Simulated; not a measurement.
# SnC5: a trial structure relaxed, part 2 of 4

Aim: relax a trial structure of SnC5 and see where it ends.

DFT PBE, scalar-relativistic, plane waves, PAW. Earlier steps stand in the parts before.

### 3 A loose first relaxation

The input, input.yaml:

```yaml
crystal:
  lattice:
    - [1.98483719, -5.82599837, 0.0]
    - [1.98483719, 5.82599837, 0.0]
    - [0.0, 0.0, 3.96400326]
  atoms:
    - { symbol: Sn, position: [0.0, 0.0, 0.0] }
    - { symbol: C, position: [0.33658183, 0.66341817, 0.0] }
    - { symbol: C, position: [0.66341817, 0.33658183, 0.0] }
    - { symbol: C, position: [0.5, 0.5, 0.5] }
    - { symbol: C, position: [0.83416557, 0.16583443, 0.5] }
    - { symbol: C, position: [0.16583443, 0.83416557, 0.5] }
basis:
  ecutwfc: 420
kpoints:
  mp_grid: { grid: [4, 4, 4] }
hamiltonian:
  xc: pbe
scf:
  occupations: { method: gaussian, width: 0.1 }
  lower_state_search: "off"
output:
  forces: true
  stress: true
  eigenvalues: true
relax:
  adjacent_minimum: "off"
  f_tol: 0.04
  max_steps: 70
  cell: { stress_tol: 0.4 }
```

On the command line:

```
> dft run input.yaml --threads 1 --pin off --max-ram 2560MiB --backend cpu --events-out ev --progress --plain --runs-dir out
```

The program printed:

```text
Warning: RAYON_NUM_THREADS=1 ignored (pool sized by the plan → 1); use --threads N
Engine: dft, aarch64-unknown-linux-gnu
Pseudopotentials: kind: paw
Pseudopotential: Sn, paw, valence charge 14, recommended cutoff 420 eV (normal), Sn.paw
Pseudopotential: C, paw, valence charge 4, recommended cutoff 420 eV (normal), C.paw
Functional definition: PBE
  parameter kappa = 0.804
  parameter beta = 0.06672455060314922
  exchange = pbe_x(kappa = kappa, mu = beta*pi^2/3)
  correlation = pbe_c(beta = beta)
Crystal: 6 atoms, lattice volume = 91.677 Å³
Basis set: ecut = 420 eV, 1817 PW (Γ), exchange–correlation on 90×90×54 points (8 copies of the dense FFT grid, shifted against one another)
Bands: 23, of which v1, the nominal top of the filled ones, is band 17 counted from 1 (16 counted from 0)
Symmetry: 8 space group operations
Space group: Cmmm (ITA 65), of the structure as read, at distance tolerance 4.5e-5 Å
k-points: 21 of 64
Non-local potential: Sn, projectors of the file, l = 0: 2, l = 1: 2, l = 2: 2, l = 3: 2
Non-local potential: C, projectors of the file, l = 0: 2, l = 1: 2, l = 2: 1
PAW form: soft (Blöchl's): semilocal exchange-correlation on the pseudo side does not see the compensation charge
PAW one-centre angular grid: Sn, 590 points (default); XC on 64 Gauss nodes
PAW one-centre angular grid: C, 110 points (default); XC on 64 Gauss nodes
Initial density: superposition of atomic densities (neutral atoms: chi_scale 0, normalization atom), corrected by the library's trained network
Initial wavefunctions: pseudopotential atomic-orbital guess
Functional: x = pbe(κ = 0.804, μ = 0.2195149727645171), c = pbe(β = 0.06672455060314922)
SCF iter   1: F=—  HF=-7252.657724 eV  |F-HF|=—  |Δ(HF+E_count)|=         —  Δρ=4.41e-3  dr2=2.23e-2  ethr=1.77e-3  ⟨swp⟩=5.1  Hψ=2179  notcnv=0
preconditioner: auto → Kerker (q_TF=auto, 2.313 Å⁻¹)  [metal: Δε(μ)=0.094 eV  Ē_g=11.097 eV  σ=0.100 eV  W_gap=0.45  n_scr=26 (ndim 8)  ℏωp=22.6 eV  f_vac=0.000  D(μ)=1.74/eV (n_scr^D=8)]
SCF iter   2: F=—  HF=-7252.655882 eV  |F-HF|=—  |Δ(HF+E_count)|=   1.84e-3  Δρ=2.26e-3  dr2=5.55e-3  ethr=6.55e-5  ⟨swp⟩=1.0  Hψ=652  notcnv=0
SCF iter   3: F=—  HF=-7252.655736 eV  |F-HF|=—  |Δ(HF+E_count)|=   1.47e-4  Δρ=3.52e-4  dr2=1.39e-4  ethr=1.63e-5  ⟨swp⟩=2.0  Hψ=572  notcnv=0
SCF iter   4: F=—  HF=-7252.655770 eV  |F-HF|=—  |Δ(HF+E_count)|=   3.42e-5  Δρ=1.22e-4  dr2=1.62e-5  ethr=4.10e-7  ⟨swp⟩=2.0  Hψ=819  notcnv=0
SCF iter   5: F=—  HF=-7252.655752 eV  |F-HF|=—  |Δ(HF+E_count)|=   1.85e-5  Δρ=3.56e-5  dr2=1.70e-6  ethr=4.77e-8  ⟨swp⟩=3.0  Hψ=885  notcnv=0
SCF iter   6: F=—  HF=-7252.655752 eV  |F-HF|=—  |Δ(HF+E_count)|=   3.10e-7  Δρ=9.70e-6  dr2=1.35e-7  ethr=5.00e-9  ⟨swp⟩=2.9  Hψ=773  notcnv=0
SCF iter   7: F=-7252.655752 eV  HF=-7252.655752 eV  |F-HF|=1.28e-9  |Δ(HF+E_count)|=   2.31e-8  Δρ=2.66e-6  dr2=5.51e-9  ethr=2.94e-10  ⟨swp⟩=6.0  Hψ=1990  notcnv=0
the search or the solves at the SCF's close seem to have found levels that the self-consistency loop had missed (the run counts 1). By its estimate they hold under 1e-12 electrons; where the run keeps them, the occupations were computed again with them
SCF 1 converged in 7 iterations: F = -7252.655752 eV  dr2 = 5.51e-9
relax step   1: F+E_penalty+E_count = -7252.65575201 eV  Δ(F+E_penalty+E_count) = +0.000e0 eV  max|allowed force component| = 1.821e-1 eV/Å  Δτ_max = 0.0000 Å  P = -21.554 GPa  Ω = 91.677 Å³  (7 SCF iters, dr2 threshold 1.00e-7 eV, accepted)
Crystal: 6 atoms, lattice volume = 79.439 Å³
Basis set: ecut = 420 eV, 1557 PW (Γ), exchange–correlation on 90×90×54 points (8 copies of the dense FFT grid, shifted against one another)
Initial density: handed on by an earlier stage of this run
Initial wavefunctions: those handed on with the density
iter 1 solved again at ethr=5.18e-4 eV; its pass at ethr=3.10e-3 eV (dr2=1.76e-1 eV) is discarded
SCF iter   1: F=—  HF=-7254.284461 eV  |F-HF|=—  |Δ(HF+E_count)|=         —  Δρ=1.02e-2  dr2=1.78e-1  ethr=5.18e-4  ⟨swp⟩=1.0  Hψ=3006  notcnv=0
preconditioner: auto → Kerker (q_TF=auto, 2.368 Å⁻¹)  [metal: Δε(μ)=0.102 eV  Ē_g=11.487 eV  σ=0.100 eV  W_gap=0.48  n_scr=14 (ndim 8)  ℏωp=24.3 eV  f_vac=0.000  D(μ)=1.91/eV (n_scr^D=12)]
SCF iter   2: F=—  HF=-7254.266250 eV  |F-HF|=—  |Δ(HF+E_count)|=   1.82e-2  Δρ=4.56e-3  dr2=3.81e-2  ethr=5.18e-4  ⟨swp⟩=1.1  Hψ=489  notcnv=0
preconditioner: auto → none  [insulator: Δε(μ)=0.098 eV  Ē_g=11.488 eV  σ=0.100 eV  W_gap=0.50  n_scr=14 (ndim 8)  ℏωp=24.3 eV  f_vac=0.000  D(μ)=2.01/eV (n_scr^D=12)  ε∞_Penn≈5.5]
SCF iter   3: F=—  HF=-7254.260900 eV  |F-HF|=—  |Δ(HF+E_count)|=   5.35e-3  Δρ=7.08e-4  dr2=6.04e-4  ethr=1.12e-4  ⟨swp⟩=2.0  Hψ=568  notcnv=0
SCF iter   4: F=—  HF=-7254.260911 eV  |F-HF|=—  |Δ(HF+E_count)|=   1.05e-5  Δρ=2.85e-4  dr2=2.34e-4  ethr=1.78e-6  ⟨swp⟩=2.0  Hψ=703  notcnv=0
SCF iter   5: F=—  HF=-7254.260864 eV  |F-HF|=—  |Δ(HF+E_count)|=   4.65e-5  Δρ=7.07e-5  dr2=1.40e-5  ethr=6.89e-7  ⟨swp⟩=2.1  Hψ=621  notcnv=0
SCF iter   6: F=-7254.260862 eV  HF=-7254.260862 eV  |F-HF|=2.83e-7  |Δ(HF+E_count)|=   2.03e-6  Δρ=1.32e-5  dr2=3.83e-7  ethr=1.76e-9  ⟨swp⟩=4.4  Hψ=2117  notcnv=0
SCF 2 converged in 6 iterations: F = -7254.260862 eV  dr2 = 3.83e-7
relax step   2: F+E_penalty+E_count = -7254.26086205 eV  Δ(F+E_penalty+E_count) = -1.605e0 eV  max|allowed force component| = 5.117e-1 eV/Å  Δτ_max = 0.0203 Å  P = -18.514 GPa  Ω = 79.439 Å³  energy of the carried Pulay correction = +2.310e-2 eV  (6 SCF iters, dr2 threshold 6.00e-7 eV, accepted)
Crystal: 6 atoms, lattice volume = 68.551 Å³
Basis set: ecut = 420 eV, 1325 PW (Γ), exchange–correlation on 90×90×54 points (8 copies of the dense FFT grid, shifted against one another)
iter 1 solved again at ethr=1.27e-3 eV; its pass at ethr=3.10e-3 eV (dr2=4.31e-1 eV) is discarded
SCF iter   1: F=—  HF=-7255.621294 eV  |F-HF|=—  |Δ(HF+E_count)|=         —  Δρ=1.87e-2  dr2=4.33e-1  ethr=1.27e-3  ⟨swp⟩=1.0  Hψ=3070  notcnv=0
preconditioner: auto → Kerker (q_TF=auto, 2.427 Å⁻¹)  [metal: Δε(μ)=0.006 eV  Ē_g=12.028 eV  σ=0.100 eV  W_gap=0.03  n_scr=14 (ndim 8)  ℏωp=26.2 eV  f_vac=0.000  D(μ)=3.23/eV (n_scr^D=26)]
SCF iter   2: F=—  HF=-7255.572837 eV  |F-HF|=—  |Δ(HF+E_count)|=   4.85e-2  Δρ=8.65e-3  dr2=1.05e-1  ethr=1.27e-3  ⟨swp⟩=1.2  Hψ=487  notcnv=0
SCF iter   3: F=—  HF=-7255.556399 eV  |F-HF|=—  |Δ(HF+E_count)|=   1.64e-2  Δρ=1.16e-3  dr2=1.29e-3  ethr=3.08e-4  ⟨swp⟩=1.9  Hψ=571  notcnv=0
SCF iter   4: F=—  HF=-7255.556268 eV  |F-HF|=—  |Δ(HF+E_count)|=   1.30e-4  Δρ=2.70e-4  dr2=5.53e-5  ethr=3.78e-6  ⟨swp⟩=2.5  Hψ=741  notcnv=0
SCF iter   5: F=—  HF=-7255.556266 eV  |F-HF|=—  |Δ(HF+E_count)|=   2.21e-6  Δρ=5.34e-5  dr2=3.14e-6  ethr=1.63e-7  ⟨swp⟩=2.1  Hψ=650  notcnv=0
SCF iter   6: F=-7255.556266 eV  HF=-7255.556266 eV  |F-HF|=1.20e-8  |Δ(HF+E_count)|=   2.00e-7  Δρ=8.44e-6  dr2=5.33e-8  ethr=1.76e-9  ⟨swp⟩=6.1  Hψ=2162  notcnv=0
SCF 3 converged in 6 iterations: F = -7255.556266 eV  dr2 = 5.33e-8
relax step   3: F+E_penalty+E_count = -7255.55626633 eV  Δ(F+E_penalty+E_count) = -1.295e0 eV  max|allowed force component| = 1.148e0 eV/Å  Δτ_max = 0.0838 Å  P = -11.663 GPa  Ω = 68.551 Å³  energy of the carried Pulay correction = +4.663e-2 eV  (6 SCF iters, dr2 threshold 6.00e-7 eV, accepted)
[... from here on, the SCF cycles and remarks between the steps are left out ...]
relax step   4: F+E_penalty+E_count = -7257.03752199 eV  Δ(F+E_penalty+E_count) = -1.481e0 eV  max|allowed force component| = 2.855e0 eV/Å  Δτ_max = 0.1847 Å  P = -6.015 GPa  Ω = 60.988 Å³  energy of the carried Pulay correction = +6.496e-2 eV  (6 SCF iters, dr2 threshold 6.00e-7 eV, accepted)
relax step   5: F+E_penalty+E_count = -7258.79104182 eV  Δ(F+E_penalty+E_count) = -1.754e0 eV  max|allowed force component| = 3.137e0 eV/Å  Δτ_max = 0.1938 Å  P = -3.724 GPa  Ω = 57.320 Å³  energy of the carried Pulay correction = +7.451e-2 eV  (6 SCF iters, dr2 threshold 6.00e-7 eV, accepted)
relax step   6: F+E_penalty+E_count = -7260.78556126 eV  Δ(F+E_penalty+E_count) = -1.995e0 eV  max|allowed force component| = 3.558e0 eV/Å  Δτ_max = 0.1988 Å  P = +1.619 GPa  Ω = 53.944 Å³  energy of the carried Pulay correction = +8.372e-2 eV  (8 SCF iters, dr2 threshold 6.00e-7 eV, accepted)
relax step   7: F+E_penalty+E_count = -7262.64304453 eV  Δ(F+E_penalty+E_count) = -1.857e0 eV  max|allowed force component| = 3.632e0 eV/Å  Δτ_max = 0.1949 Å  P = +12.196 GPa  Ω = 51.436 Å³  energy of the carried Pulay correction = +9.083e-2 eV  (6 SCF iters, dr2 threshold 6.00e-7 eV, accepted)
relax step   8: F+E_penalty+E_count = -7264.63463212 eV  Δ(F+E_penalty+E_count) = -1.992e0 eV  max|allowed force component| = 2.091e0 eV/Å  Δτ_max = 0.1993 Å  P = +4.788 GPa  Ω = 52.524 Å³  energy of the carried Pulay correction = +8.772e-2 eV  (6 SCF iters, dr2 threshold 6.00e-7 eV, accepted)
relax step   9: F+E_penalty+E_count = -7265.38811168 eV  Δ(F+E_penalty+E_count) = -7.535e-1 eV  max|allowed force component| = 8.728e-2 eV/Å  Δτ_max = 0.1997 Å  P = +2.722 GPa  Ω = 51.721 Å³  energy of the carried Pulay correction = +9.001e-2 eV  (6 SCF iters, dr2 threshold 6.00e-7 eV, accepted)
relax step  10: F+E_penalty+E_count = -7265.37219143 eV  Δ(F+E_penalty+E_count) = +1.592e-2 eV  max|allowed force component| = 2.301e-1 eV/Å  Δτ_max = 0.0032 Å  P = -5.931 GPa  Ω = 53.144 Å³  energy of the carried Pulay correction = +8.596e-2 eV  (6 SCF iters, dr2 threshold 6.00e-7 eV, rejected (line search))
relax step  11: F+E_penalty+E_count = -7265.41376672 eV  Δ(F+E_penalty+E_count) = -2.566e-2 eV  max|allowed force component| = 1.056e-1 eV/Å  Δτ_max = 0.0382 Å  P = +1.045 GPa  Ω = 51.611 Å³  energy of the carried Pulay correction = +9.033e-2 eV  (6 SCF iters, accepted)
relax step  12: F+E_penalty+E_count = -7265.41760701 eV  Δ(F+E_penalty+E_count) = -3.840e-3 eV  max|allowed force component| = 1.279e-1 eV/Å  Δτ_max = 0.0226 Å  P = -0.509 GPa  Ω = 51.551 Å³  energy of the carried Pulay correction = +9.050e-2 eV  (6 SCF iters, dr2 threshold 6.00e-7 eV, accepted)
relax step  13: F+E_penalty+E_count = -7265.41966387 eV  Δ(F+E_penalty+E_count) = -2.057e-3 eV  max|allowed force component| = 6.648e-2 eV/Å  Δτ_max = 0.0226 Å  P = +0.258 GPa  Ω = 51.442 Å³  energy of the carried Pulay correction = +9.081e-2 eV  (6 SCF iters, dr2 threshold 6.00e-7 eV, accepted)
relax step  14: F+E_penalty+E_count = -7265.42029115 eV  Δ(F+E_penalty+E_count) = -6.273e-4 eV  max|allowed force component| = 4.480e-3 eV/Å  Δτ_max = 0.0096 Å  P = -0.029 GPa  Ω = 51.454 Å³  energy of the carried Pulay correction = +9.078e-2 eV  (6 SCF iters, dr2 threshold 6.00e-7 eV, accepted)
relax step  15: F+E_penalty+E_count = -7265.40212716 eV  Δ(F+E_penalty+E_count) = +1.816e-2 eV  max|allowed force component| = 6.598e-3 eV/Å  Δτ_max = 0.0000 Å  P = -0.396 GPa  Ω = 51.454 Å³  stress off target by 5.14e-1 GPa  SCF on the basis re-selected at this cell (its energy is not comparable with the rows above)  (6 SCF iters)
relax step  16: F+E_penalty+E_count = -7265.40304268 eV  Δ(F+E_penalty+E_count) = -9.155e-4 eV  max|allowed force component| = 1.355e-2 eV/Å  Δτ_max = 0.0024 Å  P = -0.019 GPa  Ω = 51.283 Å³  energy of the carried Pulay correction = +5.791e-4 eV  (6 SCF iters, dr2 threshold 6.00e-7 eV, accepted)
iter 1 solved again at ethr=1.69e-7 eV; its pass at ethr=3.10e-3 eV (dr2=5.75e-5 eV) is discarded
SCF iter   1: F=—  HF=-7265.402442 eV  |F-HF|=—  |Δ(HF+E_count)|=         —  Δρ=2.22e-5  dr2=4.59e-8  ethr=1.69e-7  ⟨swp⟩=2.4  Hψ=3294  notcnv=0
preconditioner: auto → Kerker (q_TF=auto, 2.548 Å⁻¹)  [metal: Δε(μ)=0.078 eV  Ē_g=15.562 eV  σ=0.100 eV  W_gap=0.37  n_scr=12 (ndim 8)  ℏωp=30.2 eV  f_vac=0.000  D(μ)=3.21/eV (n_scr^D=38)]
SCF iter   2: F=—  HF=-7265.402430 eV  |F-HF|=—  |Δ(HF+E_count)|=   1.17e-5  Δρ=1.19e-5  dr2=1.06e-8  ethr=1.35e-10  ⟨swp⟩=2.8  Hψ=896  notcnv=0
iter 3 did not close the SCF: its close was put off for the readings that it lacked (scf_convergence_deferred on its scf_iter line)
SCF iter   3: F=-7265.402430 eV  HF=-7265.402430 eV  |F-HF|=2.32e-10  |Δ(HF+E_count)|=   3.77e-8  Δρ=1.40e-6  dr2=3.41e-10  ethr=3.12e-11  ⟨swp⟩=2.0  Hψ=729  notcnv=0
iter 4 did not close the SCF: its close was put off for the readings that it lacked (scf_convergence_deferred on its scf_iter line)
SCF iter   4: F=-7265.402430 eV  HF=-7265.402430 eV  |F-HF|=1.64e-11  |Δ(HF+E_count)|=  3.57e-10  Δρ=2.66e-7  dr2=3.26e-11  ethr=1.00e-12  ⟨swp⟩=2.9  Hψ=890  notcnv=0
iter 5 did not close the SCF: its close was put off for the readings that it lacked (scf_convergence_deferred on its scf_iter line)
SCF iter   5: F=-7265.402430 eV  HF=-7265.402430 eV  |F-HF|=3.64e-12  |Δ(HF+E_count)|=    0.00e0  Δρ=6.39e-8  dr2=2.15e-12  ethr=1.00e-12  ⟨swp⟩=1.0  Hψ=483  notcnv=0
iter 6 did not close the SCF: its close was put off for the readings that it lacked (scf_convergence_deferred on its scf_iter line)
SCF iter   6: F=-7265.402430 eV  HF=-7265.402430 eV  |F-HF|=1.82e-12  |Δ(HF+E_count)|=  1.82e-12  Δρ=1.80e-8  dr2=1.87e-13  ethr=1.00e-12  ⟨swp⟩=1.0  Hψ=483  notcnv=0
SCF iter   7: F=-7265.402430 eV  HF=-7265.402430 eV  |F-HF|=1.82e-12  |Δ(HF+E_count)|=    0.00e0  Δρ=4.73e-9  dr2=1.40e-14  ethr=1.00e-12  ⟨swp⟩=1.0  Hψ=1050  notcnv=0
SCF 17 converged in 7 iterations: F = -7265.402430 eV  dr2 = 1.40e-14
relax step  17: F+E_penalty+E_count = -7265.40243045 eV  Δ(F+E_penalty+E_count) = +6.122e-4 eV  max|allowed force component| = 1.320e-2 eV/Å  Δτ_max = 0.0000 Å  P = -0.026 GPa  Ω = 51.283 Å³  stress off target by 1.93e-1 GPa  SCF on the basis re-selected at this cell (its energy is not comparable with the rows above)  (7 SCF iters)
basis re-selected at this cell: Δ(F+E_penalty+E_count) = +6.122e-4 eV, ΔP = -0.007 GPa vs the last step (what re-selecting the basis moved, of the pressure what is left beyond the Pulay correction that the steps carried, after the strain that the cell walked since its last selection, with what the two solves' SCF thresholds leave and, on support functions, any second-order correction that the steps lacked; it is no measure of the basis error at this ecutwfc). This SCF's stress stands 1.93e-1 GPa from its target on what of the cell is left free (relax.cell.stress_tol is 4.00e-1 GPa) and its largest allowed force component is 1.32e-2 eV/Å (relax.f_tol is 4.00e-2 eV/Å): within both
SCF converged after 7 iterations
Free energy (F): -7265.402430 eV
Harris-Foulkes:  -7265.402430 eV  (|F-HF|=1.82e-12)
Internal energy: -7265.386379 eV  (E = F + TS)
E sigma→0 (E₀):  -7265.394405 eV
Entropy (-TS):   -0.016051 eV (-2.675 meV/atom)
Fermi energy:    13.270152 eV
--- Per-component energies (eV) ---
  E_band       = 64.526492
  E_kinetic    = 617.404546
  E_local      = -888.565934  (includes V_loc(G=0)·N_el)
  E_nonlocal   = 103.902008
  E_hartree    = 505.534738
  E_xc         = -619.711573
  E_vxc        = -390.461581  (∫ρ·V_xc dr)
  E_paw        = -4631.831605  (= ΣΔE_a)
  E_vpaw       = -388.822048  (= ΣTr[D̂ρ^β])
  E_aug_tail   = 0.000026  (compensation charges beyond the density's cutoff)
  E_ewald      = -2352.118585
  E_smearing   = -0.016051  (= −TS)
  E_closure    = 0.000000  (closes the sum)
  Σ components = -7265.402430   (vs F -7265.402430, Δ=0.00e0)
--- Forces (eV/Å), atoms counted from 1 ---
  atom   1  Sn    -0.00000000    -0.00000000     0.00000000
  atom   2  C      0.00000000     0.01319890     0.00000000
  atom   3  C     -0.00000000    -0.01319890    -0.00000000
  atom   4  C     -0.00000000     0.00000000     0.00000000
  atom   5  C     -0.00000000     0.00791647    -0.00000000
  atom   6  C      0.00000000    -0.00791647     0.00000000
  max |Σ_I F_I| component: 1.73e-18 eV/Å
--- Stress (GPa, compression-positive) ---
        0.192751       0.000000       0.000000
        0.000000      -0.184102       0.000000
        0.000000       0.000000      -0.085271
  P = ⅓ Tr σ = -0.0255 GPa (-0.255 kbar)
--- Band table (eV; the first three rows and the last of 21) ---
  k-point 0: bands = ["-8.5036", "-8.3163", "-8.2242", "-8.2130", "-8.1616", "-5.6369", "1.7837", "3.3602", "3.9035", "4.1936", "5.6259", "6.0622", "10.4793", "10.9700", "10.9957", "11.1034", "11.7037", "11.7668", "15.9631", "17.9528", "18.9731", "19.0969", "21.3336"]
  k-point 1: bands = ["-8.4672", "-8.2644", "-8.2437", "-8.2206", "-8.2024", "-4.9704", "0.2205", "2.3977", "4.0240", "4.8292", "6.5090", "8.1887", "8.7559", "9.4845", "10.3864", "10.7146", "11.7442", "13.0211", "17.3642", "17.6795", "18.4061", "19.8968", "20.2900"]
  k-point 2: bands = ["-8.4379", "-8.2740", "-8.2426", "-8.2170", "-8.2057", "-3.1016", "-2.8691", "3.3096", "5.4054", "6.1823", "6.2515", "6.5127", "7.4123", "7.5468", "9.1582", "12.8807", "13.8449", "14.6296", "16.9770", "17.7881", "17.8354", "18.8544", "19.3084"]
  k-point 20: bands = ["-8.3847", "-8.3016", "-8.2434", "-8.2069", "-8.1889", "-3.0121", "-2.4022", "1.2476", "3.1358", "6.0115", "7.2772", "7.5035", "7.8744", "10.5359", "12.1282", "12.1945", "13.5627", "14.0296", "17.0540", "17.4360", "17.7086", "18.1562", "19.1401"]
--- Relaxed structure (15 steps of the walk, 14 accepted, 2 SCFs on fresh bases) ---
  F+E_penalty+E_count = -7265.40243045 eV   max|allowed force component| = 1.320e-2 eV/Å   (the final SCF, on the basis selected at the relaxed cell)
  cell:  # Å, volume = 51.2830 Å³
    - [1.68827710918207, -4.489211946771351, 1.215907487376283e-16]
    - [1.68827710918207, 4.489211946771351, -1.215907487376283e-16]
    - [4.232803249165046e-34, -8.273021957295873e-17, 3.3832162143880415]
  atoms:
    - { symbol: Sn, position: [-9.925185726732968e-20, 9.925185726732978e-20, 2.9151286990423452e-34] }
    - { symbol: C, position: [0.2517002729758312, 0.7482997270241688, 1.3850323684572645e-17] }
    - { symbol: C, position: [0.7482997270241688, 0.2517002729758312, -1.3850323684572645e-17] }
    - { symbol: C, position: [0.5, 0.5, 0.5000000000000001] }
    - { symbol: C, position: [0.7204153857442016, 0.2795846142557984, 0.5000000000000001] }
    - { symbol: C, position: [0.2795846142557984, 0.7204153857442016, 0.5000000000000001] }
```

Run time: 93 s. Hardware: 1 thread of Arm Neoverse N1, shared host; peak memory 0.37 GiB.

Relaxation path:

| step | E - E(step 1) (eV/cell) | largest force component (eV/Å) | pressure (GPa) | volume (Å³) |
| --- | --- | --- | --- | --- |
| 1 | 0.0000 | 0.1821 | -21.55 | 91.68 |
| 2 | -1.6051 | 0.5117 | -18.51 | 79.44 |
| 3 | -2.9005 | 1.1484 | -11.66 | 68.55 |
| 4 | -4.3818 | 2.8548 | -6.02 | 60.99 |
| 5 | -6.1353 | 3.1370 | -3.72 | 57.32 |
| 6 | -8.1298 | 3.5579 | 1.62 | 53.94 |
| 7 | -9.9873 | 3.6319 | 12.20 | 51.44 |
| 8 | -11.9789 | 2.0911 | 4.79 | 52.52 |
| 9 | -12.7324 | 0.0873 | 2.72 | 51.72 |
| 10 | -12.7164 | 0.2301 | -5.93 | 53.14 |
| 11 | -12.7580 | 0.1056 | 1.05 | 51.61 |
| 12 | -12.7619 | 0.1279 | -0.51 | 51.55 |
| 13 | -12.7639 | 0.0665 | 0.26 | 51.44 |
| 14 | -12.7645 | 0.0045 | -0.03 | 51.45 |
| 15 | -12.7464 | 0.0066 | -0.40 | 51.45 |
| 16 | -12.7473 | 0.0135 | -0.02 | 51.28 |
| 17 | -12.7467 | 0.0132 | -0.03 | 51.28 |

Step 1 is the start. Steps 15, 17 each repeat the geometry before them on a plane-wave basis chosen anew, so the energy can jump there without any move. Step 10 was tried and not accepted.

Lengths and angles in the start's conventional setting:

|  | before | after | change |
| --- | --- | --- | --- |
| a (Å) | 3.970 | 3.377 | -14.9 % |
| b (Å) | 11.652 | 8.978 | -22.9 % |
| c (Å) | 3.964 | 3.383 | -14.7 % |
| volume (Å³/atom) | 15.28 | 8.55 | -44.1 % |
| shortest distance (Å) | 2.748 | 1.689 | -38.6 % |
| space group (0.01 Å) | Cmmm | Cmmm | same |

The run keeps the 8 symmetry operations of the start, so it could not have lowered the symmetry.

(Continued in part 3 of 4.)
